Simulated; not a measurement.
The system is NaPdO3.

```xyz
5
Lattice="3.9911 0.0000 0.0000 0.0000 3.9911 0.0000 0.0000 0.0000 3.9911" Properties=species:S:1:pos:R:3 pbc="T T T"
Pd    1.9956    1.9956    1.9956
Na    0.0000    0.0000    0.0000
O     0.0000    1.9956    1.9956
O     1.9956    0.0000    1.9956
O     1.9956    1.9956    0.0000
```

The cell comes from a database or a generator and needn't be the stable form of this composition.

Below is the output of the program for this cell. Logs are shortened: lines on timing, memory, paths and dates and some standing lists are left out, and cuts for length are marked.

```text
Warning: RAYON_NUM_THREADS=2 ignored (pool sized by the plan → 2); use --threads N
Pd: projections on atomic orbitals take those of the free atom [Ar 3d10] 4s2 4p6 4d10, of charge +0.00 (hamiltonian.pseudopotentials.projection_atoms); the dataset's partial waves leave at most 1.0e-5 of an orbital's norm unspanned inside its sphere
Na: projections on atomic orbitals take those of the free atom [He] 2s2 2p6 3s1, of charge +0.00 (hamiltonian.pseudopotentials.projection_atoms); the dataset's partial waves leave at most 1.8e-8 of an orbital's norm unspanned inside its sphere
O: projections on atomic orbitals take those of the free atom [He] 2s2 2p4, of charge +0.00 (hamiltonian.pseudopotentials.projection_atoms); the dataset's partial waves leave at most 1.9e-8 of an orbital's norm unspanned inside its sphere
scf.n_extra_bands = 12 over 23 filled bands (N_el = 45.0): the run solves 35 bands
Engine: dft, aarch64-unknown-linux-gnu
Pseudopotentials: kind: paw
Pseudopotential: Pd, paw, valence charge 18, recommended cutoff 500 eV (meta_gga), Pd.paw
Pseudopotential: Na, paw, valence charge 9, recommended cutoff 500 eV (meta_gga), Na.paw
Pseudopotential: O, paw, valence charge 6, recommended cutoff 500 eV (meta_gga), O.paw
Functional definition: r2SCAN
  parameter k0 = 0.174
  parameter k1 = 0.065
  parameter a1 = 4.9479
  exchange = r2scan_x(k0 = k0, k1 = k1, a1 = a1)
  correlation = r2scan_c
Crystal: 5 atoms, lattice volume = 63.576 Å³
Basis set: ecut = 500 eV, 1575 PW (Γ), exchange–correlation on 120×120×120 points (64 copies of the dense FFT grid, shifted against one another)
Bands: 35, of which v1, the nominal top of the filled ones, is band 23 counted from 1 (22 counted from 0)
Symmetry: 48 space group operations
Space group: Pm-3m (ITA 221), of the structure as read, at distance tolerance 4.0e-5 Å
k-points: 20 of 343
Non-local potential: Pd, projectors of the file, l = 0: 2, l = 1: 2, l = 2: 2, l = 3: 1
[... 37 lines left out ...]
E sigma→0 (E₀):  -10171.672728 eV
Entropy (-TS):   -0.102170 eV (-20.434 meV/atom)
Fermi energy:    5.644180 eV
--- Per-component energies (eV) ---
  E_band       = -647.134724
  E_kinetic    = 1146.206353
  E_local      = -4990.893099  (includes V_loc(G=0)·N_el)
  E_nonlocal   = 475.344101
  E_hartree    = 1895.117436
  E_xc         = -411.487666
  E_vxc        = -597.247428  (∫ρ·V_xc dr)
  E_hubbard    = 2.359971  (on-site DFT+U / exact-exchange correction)
  E_vhub       = -11.579457  (the Hubbard potential's part of the band-sum identity)
  E_paw        = -4513.683659  (= ΣΔE_a)
  E_vpaw       = -501.802773  (= ΣTr[D̂ρ^β])
  E_aug_tail   = 0.003255  (compensation charges beyond the density's cutoff)
  E_vtau       = 42.595635  (kinetic-family band-sum trace: ∫τ·v_τ [+ j·A + Jᵃ·Aᵃ] dr)
  E_ewald      = -3774.014158
  E_core_change = -0.574177  (= ΣΔE_core)
  E_smearing   = -0.102170  (= −TS)
  E_closure    = -0.000000  (closes the sum)
  Σ components = -10171.723812   (vs F -10171.723812, Δ=0.00e0)
--- Forces (eV/Å), atoms counted from 1 ---
  atom   1  Pd     0.00000000     0.00000000     0.00000000
  atom   2  Na    -0.00000000     0.00000000    -0.00000000
  atom   3  O      0.00000000    -0.00000000     0.00000000
  atom   4  O      0.00000000    -0.00000000     0.00000000
  atom   5  O      0.00000000     0.00000000    -0.00000000
  max |Σ_I F_I| component: 6.97e-29 eV/Å
--- Stress (GPa, compression-positive) ---
       -6.436493      -0.000000       0.000000
        0.000000      -6.436493       0.000000
        0.000000       0.000000      -6.436493
  P = ⅓ Tr σ = -6.4365 GPa (-64.365 kbar)
--- Band table (eV; the first three rows and the last of 20) ---
  k-point 0: bands = ["-82.0191", "-46.8217", "-46.8217", "-46.8217", "-45.9131", "-16.3191", "-16.3191", "-16.3191", "-12.8437", "-12.0027", "-12.0027", "1.0464", "1.0464", "1.0464", "2.3059", "2.3059", "2.3059", "4.5095", "4.5095", "4.7802", "4.7802", "4.7802", "4.9217", "4.9217", "4.9217", "11.7139", "17.8280", "18.2102", "18.2102", "21.1157", "21.1157", "21.1157", "23.2113", "23.2113", "23.2113"]
  k-point 1: bands = ["-82.0191", "-46.8226", "-46.8217", "-46.8217", "-45.9131", "-16.3234", "-16.3190", "-16.3190", "-12.7779", "-11.9995", "-11.9682", "0.8387", "0.8387", "1.0490", "1.4289", "2.4317", "2.4317", "4.0228", "4.5092", "4.7234", "4.8436", "4.8436", "5.0278", "5.0278", "6.1025", "12.0817", "17.7285", "18.2041", "18.4978", "21.0145", "21.0145", "21.6466", "22.9476", "22.9476", "23.2763"]
  k-point 2: bands = ["-82.0192", "-46.8244", "-46.8216", "-46.8216", "-45.9130", "-16.3331", "-16.3187", "-16.3187", "-12.6400", "-11.9921", "-11.8696", "0.0712", "0.4908", "0.4908", "1.0548", "2.5990", "2.5990", "3.6976", "4.5085", "4.5994", "4.8675", "4.8675", "5.3872", "5.3872", "7.3534", "13.0372", "16.8086", "19.0155", "19.2093", "20.7915", "20.7915", "22.4452", "22.4452", "23.0254", "23.4508"]
  k-point 19: bands = ["-82.0191", "-46.8252", "-46.8252", "-46.8252", "-45.9129", "-16.3284", "-16.3279", "-16.3279", "-11.7529", "-11.7066", "-11.7066", "-1.0214", "-1.0214", "-0.5640", "-0.5483", "-0.5483", "0.1670", "5.4037", "5.4460", "5.4460", "5.6351", "5.6351", "5.6739", "10.4124", "10.4124", "14.9808", "17.6010", "18.1956", "18.1956", "19.3003", "19.3003", "19.6970", "21.8610", "26.9287", "26.9287"]
Occupation matrices written to <dir>
```

Question: What input gives this log?

Answer: Projected density of states with r2SCAN+U, no spin polarisation. The files as run (others can give the same):

input.yaml
```yaml
crystal:
  lattice:
    - [3.991149, 0.0, 0.0]
    - [0.0, 3.991149, 0.0]
    - [0.0, 0.0, 3.991149]
  atoms:
    - { symbol: Pd, position: [0.5, 0.5, 0.5] }
    - { symbol: Na, position: [0.0, 0.0, 0.0] }
    - { symbol: O, position: [0.0, 0.5, 0.5] }
    - { symbol: O, position: [0.5, 0.0, 0.5] }
    - { symbol: O, position: [0.5, 0.5, 0.0] }
hamiltonian:
  xc: r2scan
  pseudopotentials: { kind: paw }
  hubbard: { sites: [{ species: Pd, l: d, u_eff: 4.0 }] }
kpoints:
  mp_grid: { grid: [7, 7, 7] }
scf:
  occupations: { method: fermi_dirac, width: 0.05 }
  n_extra_bands: 12
output:
  forces: true
  stress: true
  eigenvalues: true
  dos: { projected: true, de: 0.05, nscf_kmesh: { grid: [11, 11, 11] } }
```

Potentials or basis: built-in PAW.
The run is started by
```console
$ dft run input.yaml --threads 2 --pin off --max-ram 5632MiB --backend cpu --events-out ev --progress --plain --runs-dir out
```

Caveat: an odd number of electrons without spin polarisation forces a metal; a magnetic or distorted state may lie lower; U without spin polarisation on a metal has little footing; the PAW data sets come from PBE, with cores solved anew for the run's functional, which leaves a small shift of forces and pressure; the density of states is complete only up to the lowest level of the last band computed.

Timing: the run behind this (5 atoms in its input) took 12 s (wall time) on 2 threads of Arm Neoverse V2, with a peak memory of 0.48 GiB. The host was shared, so the time is rough. The program was a development build.
